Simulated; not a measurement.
**CH₈BNSi: single points with varied inputs**

How do the results and run time of CH₈BNSi respond when the settings are drawn wide?

The runs use an electronic-structure code, Gaussian basis; the settings change from run to run.

### Step 1. The molecule

An earlier PBE0-D4 in a triple-zeta def2 set relaxation fixed the geometry.

SMILES `CBN[SiH3]`, 12 atoms, charge 0, spin multiplicity 1.

Atoms are counted from 1 here; the program's logs count them from 0.

Bond lengths: C1–B2 1.567 Å, C1–H5 1.096 Å, C1–H6 1.094 Å, C1–H7 1.095 Å, B2–N3 1.407 Å, B2–H8 1.203 Å, N3–Si4 1.744 Å, N3–H9 1.009 Å, Si4–H10 1.485 Å, Si4–H11 1.486 Å, Si4–H12 1.485 Å. Angles: B2–C1–H5 109.8°, B2–C1–H6 115.7°, B2–C1–H7 109.9°, H5–C1–H6 107.7°, H5–C1–H7 105.4°, H6–C1–H7 107.8°, C1–B2–N3 122.4°, C1–B2–H8 120.0°, N3–B2–H8 117.6°, B2–N3–Si4 127.3°, B2–N3–H9 116.8°, Si4–N3–H9 116.0°, N3–Si4–H10 111.5°, N3–Si4–H11 107.1°, N3–Si4–H12 111.5°, H10–Si4–H11 109.2°, H10–Si4–H12 108.2°, H11–Si4–H12 109.2°.

### Step 2. wPBEh/def2-TZVPD

This run has atoms shaken by 0.03 Å.

in.yaml reads:

```yaml
crystal:
  periodic: [false, false, false]
  atoms:
    - {symbol: C, position_ang: [-0.568326, 1.578854, -0.206882]}
    - {symbol: B, position_ang: [0.179326, 0.803128, 0.930242]}
    - {symbol: N, position_ang: [0.513219, -0.570658, 0.767792]}
    - {symbol: Si, position_ang: [0.260942, -1.631908, -0.527331]}
    - {symbol: H, position_ang: [-1.536105, 2.014873, 0.152589]}
    - {symbol: H, position_ang: [-0.792709, 0.998599, -1.132970]}
    - {symbol: H, position_ang: [0.038826, 2.403924, -0.517324]}
    - {symbol: H, position_ang: [0.464285, 1.308273, 1.982416]}
    - {symbol: H, position_ang: [1.051251, -0.995521, 1.568399]}
    - {symbol: H, position_ang: [-1.204844, -1.823147, -0.873795]}
    - {symbol: H, position_ang: [0.831015, -2.942106, -0.187247]}
    - {symbol: H, position_ang: [0.897388, -1.129986, -1.814553]}
basis:
  gaussian: {orbitals: def2-TZVPD}
hamiltonian: {xc: {name: wPBEh}}
output: {forces: true}
```

Run with:

```console
> dft run in.yaml --threads 2 --pin off --events-out ev --progress --plain --max-ram 4352MiB
```

What it wrote:

```text
Functional definition: wPBEh
  name "wPBEh"
  cite "Heyd, Scuseria & Ernzerhof, J. Chem. Phys. 118, 8207 (2003) doi:10.1063/1.1564060"
  cite "Krukau, Vydrov, Izmaylov & Scuseria, J. Chem. Phys. 125, 224106 (2006) doi:10.1063/1.2404663"
  cite "Heyd & Scuseria, J. Chem. Phys. 120, 7274 (2004) doi:10.1063/1.1668634"
  cite "Ernzerhof & Perdew, J. Chem. Phys. 109, 3313 (1998) doi:10.1063/1.476928"
  cite "Perdew, Burke & Ernzerhof, Phys. Rev. Lett. 77, 3865 (1996) doi:10.1103/PhysRevLett.77.3865"
  parent pbe
  parameter a = 0.25
  parameter omega = 0.11/bohr
  exchange = wpbe_x - a*pbe_x_sr(omega) + a*exact_x_sr(omega)
  correlation = pbe_c
1222 factors; their error is unknown
189 factors; integrals over basis functions are off by at most 5.1e-7 eV
mean field evaluation 1: about -11197.0238 eV, gradient 7.1e1 eV
mean field evaluation 2: about -11183.7239 eV, gradient 9.9e1 eV
mean field evaluation 4: about -11207.4864 eV, gradient 6.9e0 eV
mean field evaluation 8: about -11207.5959 eV, gradient 5.7e-2 eV
mean field evaluation 16: about -11207.5914 eV, gradient 8.4e-5 eV
mean field -11207.59138725 eV, -411.8713867032 hartree, gradient 1.1e-5 eV, S^2 0.000000; 0 other end points of the search recorded, 0 dependent functions left out
the calculation of the forces begins
reference -11207.59144052 eV, -411.8713886608 hartree; 20, 20 occupied and 206, 206 virtual orbitals, 1222 factors
Total energy: -11207.59144052 eV, -411.8713886608 hartree
Atom 0 at    -0.568326     1.578854    -0.206882 Å, force    -1.127578    -0.554980    -0.138478 eV/Å
Atom 1 at     0.179326     0.803128     0.930242 Å, force    -0.223833    -0.704489    -0.156349 eV/Å
Atom 2 at     0.513219    -0.570658     0.767792 Å, force     1.194933     0.393238     2.468900 eV/Å
Atom 3 at     0.260942    -1.631908    -0.527331 Å, force    -0.695894    -0.347567    -1.953355 eV/Å
Atom 4 at    -1.536105     2.014873     0.152589 Å, force     0.727232    -0.280991    -0.197993 eV/Å
Atom 5 at    -0.792709     0.998599    -1.132970 Å, force     0.115518     0.220466     0.641874 eV/Å
Atom 6 at     0.038826     2.403924    -0.517324 Å, force     0.420210     0.808677    -0.211135 eV/Å
Atom 7 at     0.464285     1.308273     1.982416 Å, force     0.035542     0.113025    -0.098849 eV/Å
Atom 8 at     1.051251    -0.995521     1.568399 Å, force    -0.916547     0.692338    -1.223738 eV/Å
Atom 9 at    -1.204844    -1.823147    -0.873795 Å, force     0.452580     0.074085     0.242360 eV/Å
Atom 10 at     0.831015    -2.942106    -0.187247 Å, force     0.151789    -0.224795     0.134658 eV/Å
Atom 11 at     0.897388    -1.129986    -1.814553 Å, force    -0.133952    -0.189004     0.492105 eV/Å
Dipole moment:     0.091570    -0.067553     0.111336 e Å
```

Run time: 6.5 s. Hardware: 2 threads of Arm Neoverse V2, shared host; peak memory 0.61 GiB.

Largest force 2.771 eV/Å, dipole 0.76 D.

### Step 3. BLYP/pcseg-2

Options: atoms shaken by 0.15 Å, finite nuclei, D3(BJ) with three-body dispersion, the search for lower states set to light.

in.yaml reads:

```yaml
crystal:
  periodic: [false, false, false]
  atoms:
    - {symbol: C, position_ang: [-0.395861, 1.483678, -0.368110]}
    - {symbol: B, position_ang: [0.134695, 0.915801, 1.055236]}
    - {symbol: N, position_ang: [0.388557, -0.432846, 0.837004]}
    - {symbol: Si, position_ang: [0.308905, -1.530582, -0.626747]}
    - {symbol: H, position_ang: [-1.539800, 1.966536, 0.204143]}
    - {symbol: H, position_ang: [-0.610734, 1.030810, -1.277515]}
    - {symbol: H, position_ang: [-0.052478, 2.327355, -0.624640]}
    - {symbol: H, position_ang: [0.668204, 1.547936, 1.950635]}
    - {symbol: H, position_ang: [1.209927, -0.828435, 1.661132]}
    - {symbol: H, position_ang: [-1.243573, -1.938610, -0.652011]}
    - {symbol: H, position_ang: [0.893546, -2.779735, 0.045713]}
    - {symbol: H, position_ang: [0.727255, -1.064101, -1.956477]}
basis:
  gaussian: {orbitals: pcseg-2, nuclear_model: gaussian}
hamiltonian: {xc: {name: BLYP}, dispersion: d3bjatm}
scf: {lower_state_search: light}
```

Same command.

What it wrote:

```text
Functional definition: BLYP
  name "BLYP"
  cite "Becke, Phys. Rev. A 38, 3098 (1988) doi:10.1103/PhysRevA.38.3098"
  cite "Lee, Yang & Parr, Phys. Rev. B 37, 785 (1988) doi:10.1103/PhysRevB.37.785"
  parameter beta = 0.0042
  parameter a = 0.04918
  parameter b = 0.132
  parameter c = 0.2533
  parameter d = 0.349
  exchange = b88_x(beta = beta)
  correlation = lyp_c(a = a, b = b, c = c, d = d)
1164 factors; their error is unknown
mean field evaluation 1: about -11189.3098 eV, gradient 9.7e1 eV
mean field evaluation 2: about -11100.0897 eV, gradient 1.8e2 eV
mean field evaluation 4: about -11208.3036 eV, gradient 2.7e1 eV
mean field evaluation 8: about -11210.0226 eV, gradient 1.4e-1 eV
mean field evaluation 16: about -11209.9502 eV, gradient 2.1e-4 eV
mean field -11209.95020044 eV, -411.9580714889 hartree, gradient 3.3e-5 eV, S^2 0.000000; 0 other end points of the search recorded, 0 dependent functions left out
reference -11209.95065973 eV, -411.9580883675 hartree; 20, 20 occupied and 216, 216 virtual orbitals, 1164 factors
Total energy: -11210.45254995 eV, -411.9765324932 hartree
```

It took 2.8 s on 2 threads of Arm Neoverse V2, shared host.

### Step 4. SVWN5/cc-pVTZ-DK

Options: atoms shaken by 0.15 Å, density fitting with def2-universal-jkfit, relativity set to none.

in.yaml reads:

```yaml
crystal:
  periodic: [false, false, false]
  atoms:
    - {symbol: C, position_ang: [-0.592556, 1.639681, -0.215463]}
    - {symbol: B, position_ang: [0.072981, 0.875388, 1.009101]}
    - {symbol: N, position_ang: [0.797425, -0.652413, 0.870842]}
    - {symbol: Si, position_ang: [0.263780, -1.638181, -0.531257]}
    - {symbol: H, position_ang: [-1.802151, 1.868228, 0.125276]}
    - {symbol: H, position_ang: [-0.695870, 1.117077, -1.132995]}
    - {symbol: H, position_ang: [0.127882, 2.424962, -0.681816]}
    - {symbol: H, position_ang: [0.677152, 1.197702, 1.926340]}
    - {symbol: H, position_ang: [1.239062, -0.962113, 1.532245]}
    - {symbol: H, position_ang: [-1.139327, -1.691735, -0.695043]}
    - {symbol: H, position_ang: [0.917050, -2.994017, -0.427305]}
    - {symbol: H, position_ang: [0.918919, -1.158600, -1.943055]}
basis:
  gaussian: {orbitals: cc-pVTZ-DK, fitting: {mean_field: def2-universal-jkfit}}
hamiltonian: {xc: {name: SVWN5}, pseudopotentials: {relativity: none}}
output: {forces: true}
```

Same command.

What it wrote:

```text
Functional definition: SVWN5
  name "SVWN5"
  cite "Dirac, Proc. Camb. Phil. Soc. 26, 376 (1930) doi:10.1017/S0305004100016108"
  cite "Slater, Phys. Rev. 81, 385 (1951) doi:10.1103/PhysRev.81.385"
  cite "Vosko, Wilk & Nusair, Can. J. Phys. 58, 1200 (1980) doi:10.1139/p80-159"
  exchange = slater_x
  correlation = vwn5_c
499 factors; integrals over basis functions are off by at most 1.2e0 eV
mean field evaluation 1: about -11127.8623 eV, gradient 8.9e1 eV
mean field evaluation 2: about -11067.9375 eV, gradient 1.5e2 eV
mean field evaluation 4: about -11143.6369 eV, gradient 1.8e1 eV
mean field evaluation 8: about -11144.4284 eV, gradient 3.3e-1 eV
mean field evaluation 16: about -11144.4263 eV, gradient 1.4e-4 eV
mean field -11144.42627545 eV, -409.5501116593 hartree, gradient 2.8e-5 eV, S^2 0.000000; 0 other end points of the search recorded, 0 dependent functions left out
the calculation of the forces begins
reference -11144.42631827 eV, -409.5501132331 hartree; 20, 20 occupied and 216, 216 virtual orbitals, 499 factors
WARN: the results are in doubt because the basis set is contracted for relativity, which is off
Total energy: -11144.42631827 eV, -409.5501132331 hartree
Atom 0 at    -0.592556     1.639681    -0.215463 Å, force    -1.534512     0.528951     1.790298 eV/Å
Atom 1 at     0.072981     0.875388     1.009101 Å, force     2.987596    -4.360575    -2.503468 eV/Å
Atom 2 at     0.797425    -0.652413     0.870842 Å, force    -9.888048     7.593471   -11.340543 eV/Å
Atom 3 at     0.263780    -1.638181    -0.531257 Å, force     3.426203     0.837549    -0.186260 eV/Å
Atom 4 at    -1.802151     1.868228     0.125276 Å, force     3.339506     0.321277    -1.036366 eV/Å
Atom 5 at    -0.695870     1.117077    -1.132995 Å, force    -0.417715    -1.654636    -0.944280 eV/Å
Atom 6 at     0.127882     2.424962    -0.681816 Å, force    -1.394490    -0.067163     1.559876 eV/Å
Atom 7 at     0.677152     1.197702     1.926340 Å, force    -0.138203     1.327849     1.576319 eV/Å
Atom 8 at     1.239062    -0.962113     1.532245 Å, force     6.317734    -4.321777     9.612326 eV/Å
Atom 9 at    -1.139327    -1.691735    -0.695043 Å, force    -1.623303    -0.054528    -0.084048 eV/Å
Atom 10 at     0.917050    -2.994017    -0.427305 Å, force    -0.327227     0.001014     0.183453 eV/Å
Atom 11 at     0.918919    -1.158600    -1.943055 Å, force    -0.747541    -0.151431     1.372692 eV/Å
Dipole moment:    -0.137362     0.067436     0.064931 e Å
In doubt: the basis set is contracted for relativity, which is off
```

It took 1.5 s on 2 threads of Arm Neoverse V2, shared host.

Largest force 16.854 eV/Å, dipole 0.80 D. The log holds a warning on this run.

### Step 5. B3LYP/ANO-RCC-VTZP

This run has D4 dispersion, high accuracy.

in.yaml reads:

```yaml
crystal:
  periodic: [false, false, false]
  atoms:
    - {symbol: C, position_ang: [-0.569139, 1.551400, -0.230779]}
    - {symbol: B, position_ang: [0.168765, 0.773944, 0.912782]}
    - {symbol: N, position_ang: [0.528678, -0.580943, 0.793326]}
    - {symbol: Si, position_ang: [0.250760, -1.630600, -0.570832]}
    - {symbol: H, position_ang: [-1.521249, 1.944485, 0.142712]}
    - {symbol: H, position_ang: [-0.779329, 0.975867, -1.136862]}
    - {symbol: H, position_ang: [0.015146, 2.431160, -0.521775]}
    - {symbol: H, position_ang: [0.446988, 1.335535, 1.939493]}
    - {symbol: H, position_ang: [0.999991, -0.997266, 1.582642]}
    - {symbol: H, position_ang: [-1.198801, -1.775792, -0.861156]}
    - {symbol: H, position_ang: [0.813794, -2.959949, -0.220300]}
    - {symbol: H, position_ang: [0.921495, -1.122940, -1.795150]}
basis:
  gaussian: {orbitals: ANO-RCC-VTZP}
hamiltonian: {xc: {name: B3LYP}, dispersion: d4}
accuracy: high
output: {forces: true}
```

The command is unchanged.

What it wrote:

```text
Functional definition: B3LYP
  name "B3LYP"
  cite "Stephens, Devlin, Chabalowski & Frisch, J. Phys. Chem. 98, 11623 (1994) doi:10.1021/j100096a001"
  cite "Becke, Phys. Rev. A 38, 3098 (1988) doi:10.1103/PhysRevA.38.3098"
  cite "Lee, Yang & Parr, Phys. Rev. B 37, 785 (1988) doi:10.1103/PhysRevB.37.785"
  cite "Vosko, Wilk & Nusair, Can. J. Phys. 58, 1200 (1980) doi:10.1139/p80-159"
  parameter a0 = 0.2
  parameter ax = 0.72
  parameter ac = 0.81
  exchange = (1 - a0 - ax)*slater_x + ax*b88_x + a0*exact_x
  correlation = (1 - ac)*vwn_rpa_c + ac*lyp_c
4568 factors; integrals over basis functions are off by at most 3.4e-9 eV
mean field evaluation 1: about -11222.3481 eV, gradient 7.5e1 eV
mean field evaluation 2: about -11208.5601 eV, gradient 1.0e2 eV
mean field evaluation 4: about -11233.6286 eV, gradient 7.2e0 eV
mean field evaluation 8: about -11233.8523 eV, gradient 3.7e-1 eV
mean field evaluation 16: about -11233.8526 eV, gradient 1.7e-5 eV
mean field -11233.85262081 eV, -412.8364692360 hartree, gradient 1.2e-8 eV, S^2 0.000000; 0 other end points of the search recorded, 0 dependent functions left out
the calculation of the forces begins
reference -11233.85267545 eV, -412.8364712440 hartree; 20, 20 occupied and 216, 216 virtual orbitals, 4568 factors
Total energy: -11234.20897944 eV, -412.8495651741 hartree
Relativity: scalar
Atom 0 at    -0.569139     1.551400    -0.230779 Å, force    -0.045531     0.056993    -0.055901 eV/Å
Atom 1 at     0.168765     0.773944     0.912782 Å, force     0.045791     0.093020     0.161839 eV/Å
Atom 2 at     0.528678    -0.580943     0.793326 Å, force     0.040696     0.056957     0.131963 eV/Å
Atom 3 at     0.250760    -1.630600    -0.570832 Å, force    -0.029176    -0.231381    -0.225714 eV/Å
Atom 4 at    -1.521249     1.944485     0.142712 Å, force     0.038466    -0.012932    -0.029315 eV/Å
Atom 5 at    -0.779329     0.975867    -1.136862 Å, force     0.007539     0.055820     0.057697 eV/Å
Atom 6 at     0.015146     2.431160    -0.521775 Å, force    -0.032847    -0.037263     0.002552 eV/Å
Atom 7 at     0.446988     1.335535     1.939493 Å, force    -0.034368    -0.054383    -0.113901 eV/Å
Atom 8 at     0.999991    -0.997266     1.582642 Å, force    -0.005262     0.005524    -0.008514 eV/Å
Atom 9 at    -1.198801    -1.775792    -0.861156 Å, force     0.093362     0.015628     0.017814 eV/Å
Atom 10 at     0.813794    -2.959949    -0.220300 Å, force    -0.032529     0.080662    -0.019322 eV/Å
Atom 11 at     0.921495    -1.122940    -1.795150 Å, force    -0.046141    -0.028644     0.080801 eV/Å
Dipole moment:     0.057420    -0.128752     0.042757 e Å
```

It took 5.7 min on 2 threads of Arm Neoverse V2, shared host; peak memory 2.1 GiB.

Largest force 0.325 eV/Å, dipole 0.71 D.

### Step 6. BCCD(T)/def2-SVP

This run has coordinates scaled by 1.12, the search for lower states set to full.

in.yaml reads:

```yaml
crystal:
  periodic: [false, false, false]
  atoms:
    - {symbol: C, position_ang: [-0.637436, 1.737568, -0.258473]}
    - {symbol: B, position_ang: [0.189017, 0.866817, 1.022316]}
    - {symbol: N, position_ang: [0.592120, -0.650656, 0.888525]}
    - {symbol: Si, position_ang: [0.280851, -1.826272, -0.639331]}
    - {symbol: H, position_ang: [-1.703799, 2.177823, 0.159837]}
    - {symbol: H, position_ang: [-0.872849, 1.092971, -1.273286]}
    - {symbol: H, position_ang: [0.016963, 2.722899, -0.584388]}
    - {symbol: H, position_ang: [0.500627, 1.495799, 2.172232]}
    - {symbol: H, position_ang: [1.119990, -1.116938, 1.772559]}
    - {symbol: H, position_ang: [-1.342657, -1.988887, -0.964495]}
    - {symbol: H, position_ang: [0.911449, -3.315143, -0.246736]}
    - {symbol: H, position_ang: [1.032074, -1.257692, -2.010568]}
basis:
  gaussian: {orbitals: def2-SVP}
hamiltonian: {xc: {name: HF}}
correlation: {method: bccd_t}
scf: {lower_state_search: full}
```

Same command.

What it wrote:

```text
Functional definition: HF
  name "HF"
  cite "Fock, Z. Phys. 61, 126 (1930) doi:10.1007/BF01340294"
  parent pbe
  exchange = exact_x
  correlation = 0
1018 factors; integrals over basis functions are off by at most 1.2e-3 eV
mean field evaluation 1: about -11163.4179 eV, gradient 3.1e1 eV
mean field evaluation 2: about -11163.4563 eV, gradient 3.1e1 eV
mean field evaluation 4: about -11166.3175 eV, gradient 4.1e0 eV
mean field evaluation 8: about -11166.3789 eV, gradient 1.3e-4 eV
mean field evaluation 16: about -11166.3303 eV, gradient 1.7e-1 eV
mean field -11166.37886085 eV, -410.3568542928 hartree, gradient 3.2e-6 eV, S^2 0.000000; 0 other end points of the search recorded, 0 dependent functions left out
8 core orbitals not correlated: weight in the atoms' cores, before any rotation towards them, 1.000 or more for the frozen orbitals, at most 0.000 for the correlated occupied ones
reference -11166.37886085 eV, -410.3568542928 hartree; 12, 12 occupied and 80, 80 virtual orbitals, 1018 factors
second order -14.02356269 eV of doubles, -0.00000000 eV of singles
cycle   1  -15.03170822 eV  change    -1.0e0 eV  update   1.1e-1
cycle   2  -15.54099187 eV  change   -5.1e-1 eV  update   3.6e-2
cycle   3  -15.67215427 eV  change   -1.3e-1 eV  update   2.1e-2
cycle   4  -15.66839981 eV  change    3.8e-3 eV  update   6.5e-3
cycle   5  -15.66511433 eV  change    3.3e-3 eV  update   3.6e-3
cycle   6  -15.66391334 eV  change    1.2e-3 eV  update   1.3e-3
cycle   7  -15.66335365 eV  change    5.6e-4 eV  update   3.8e-4
cycle   8  -15.66322425 eV  change    1.3e-4 eV  update   1.3e-4
cycle   9  -15.66325756 eV  change   -3.3e-5 eV  update   3.4e-5
cycle  10  -15.66324365 eV  change    1.4e-5 eV  update   1.2e-5
perturbative correction -0.54882381 eV, -0.0201689032 hartree
Total energy: -11182.59092832 eV, -410.9526367832 hartree
```

Run time: 4.8 s. Hardware: 2 threads of Arm Neoverse V2, shared host; peak memory 0.53 GiB.

### Step 7. B97/cc-pVTZ-DK

in.yaml reads:

```yaml
crystal:
  periodic: [false, false, false]
  atoms:
    - {symbol: C, position_ang: [-0.569139, 1.551400, -0.230779]}
    - {symbol: B, position_ang: [0.168765, 0.773944, 0.912782]}
    - {symbol: N, position_ang: [0.528678, -0.580943, 0.793326]}
    - {symbol: Si, position_ang: [0.250760, -1.630600, -0.570832]}
    - {symbol: H, position_ang: [-1.521249, 1.944485, 0.142712]}
    - {symbol: H, position_ang: [-0.779329, 0.975867, -1.136862]}
    - {symbol: H, position_ang: [0.015146, 2.431160, -0.521775]}
    - {symbol: H, position_ang: [0.446988, 1.335535, 1.939493]}
    - {symbol: H, position_ang: [0.999991, -0.997266, 1.582642]}
    - {symbol: H, position_ang: [-1.198801, -1.775792, -0.861156]}
    - {symbol: H, position_ang: [0.813794, -2.959949, -0.220300]}
    - {symbol: H, position_ang: [0.921495, -1.122940, -1.795150]}
basis:
  gaussian: {orbitals: cc-pVTZ-DK}
hamiltonian: {xc: {name: B97}}
```

The command is unchanged.

What it wrote:

```text
Functional definition: B97
  name "B97"
  cite "Becke, J. Chem. Phys. 107, 8554 (1997) doi:10.1063/1.475007"
  parameter cx = 0.1943
  parameter cx0 = 0.8094
  parameter cx1 = 0.5073
  parameter cx2 = 0.7481
  parameter css0 = 0.1737
  parameter css1 = 2.3487
  parameter css2 = -2.4868
  parameter cos0 = 0.9454
  parameter cos1 = 0.7471
  parameter cos2 = -4.5961
  exchange = spin_sum(e_x_unif_s*poly(b97_u_x, cx0, cx1, cx2)) + cx*exact_x
  correlation = spin_sum(e_c_pw_same_spin*poly(b97_u_same, css0, css1, css2))
      + integral(e_c_pw_opposite_spin*poly(b97_u_opposite, cos0, cos1, cos2))
1321 factors; their error is unknown
mean field evaluation 1: about -11220.4391 eV, gradient 7.0e1 eV
mean field evaluation 2: about -11209.7654 eV, gradient 9.4e1 eV
mean field evaluation 4: about -11230.3504 eV, gradient 6.1e0 eV
mean field evaluation 8: about -11230.4343 eV, gradient 5.3e-2 eV
mean field evaluation 16: about -11230.4403 eV, gradient 7.0e-5 eV
mean field -11230.44028910 eV, -412.7110683585 hartree, gradient 7.0e-5 eV, S^2 0.000000; 0 other end points of the search recorded, 0 dependent functions left out
reference -11230.44031804 eV, -412.7110694223 hartree; 20, 20 occupied and 216, 216 virtual orbitals, 1321 factors
Total energy: -11230.44031804 eV, -412.7110694223 hartree
Relativity: scalar
```

It took 8 s on 2 threads of Arm Neoverse V2, shared host.

(Part 1 of 2 ends here.)
